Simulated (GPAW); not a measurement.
Here is a GPAW 26.7.0 calculation.

The input run.py:

```python
from ase import Atoms
from ase.filters import FrechetCellFilter
from ase.io import write
from ase.optimize import BFGS
from gpaw import GPAW, PW, setup_paths

setup_paths.insert(0, '.')

atoms = Atoms(['Sb', 'Sb', 'Sb', 'Ga'],
              cell=[[0.0, 3.730595, 3.730595],
                    [3.730595, 0.0, 3.730595],
                    [3.730595, 3.730595, 0.0]],
              scaled_positions=[[0.5, 0.5, 0.5],
                                [0.75, 0.75, 0.75],
                                [0.25, 0.25, 0.25],
                                [0.0, 0.0, 0.0]],
              pbc=True)

calc = GPAW(mode=PW(600),
            xc='PBEsol',
            kpts={'size': (6, 6, 6), 'gamma': True},
            occupations={'name': 'fermi-dirac', 'width': 0.05},
            nbands=38,
            convergence={'density': 1e-05, 'forces': 0.0001},
            maxiter=150,
            txt='gpaw.txt')
atoms.calc = calc
opt = BFGS(FrechetCellFilter(atoms), trajectory='relax.traj', logfile='-')
done = opt.run(fmax=0.02, steps=60)
calc.write('gs.gpw')
write('result.traj', atoms)
print('Converged:', done)
print('Cell:', atoms.cell.cellpar().round(4))
print('Volume:', round(atoms.get_volume(), 4))
print(atoms.get_scaled_positions().round(5))
```

Potentials or basis: PAW data sets generated in the run's folder for this functional, pw.

Command:

```bash
$ gpaw-setup -f PBEsol Ga Sb
$ OMP_NUM_THREADS=1 python run.py
```

(1) What does it give for the relaxed cell?

(2) Estimate the space group after relaxing (to 0.05 Å).

(3) What does it give for the relaxed volume?

Answers

(1) a = 5.148 Å, b = 5.148 Å, c = 5.148 Å, α = 60.00°, β = 60.00°, γ = 60.00°.

(2) Fm-3m (No. 225).

(3) 24.12 Å³/atom.

Caveat: the real-space grid changes only in steps as the cell moves.

Cost: the PBEsol cell relaxation behind this (4 atoms in its input) took 2.5 min of wall time on one thread of Arm Neoverse V2. The host was shared with other jobs.
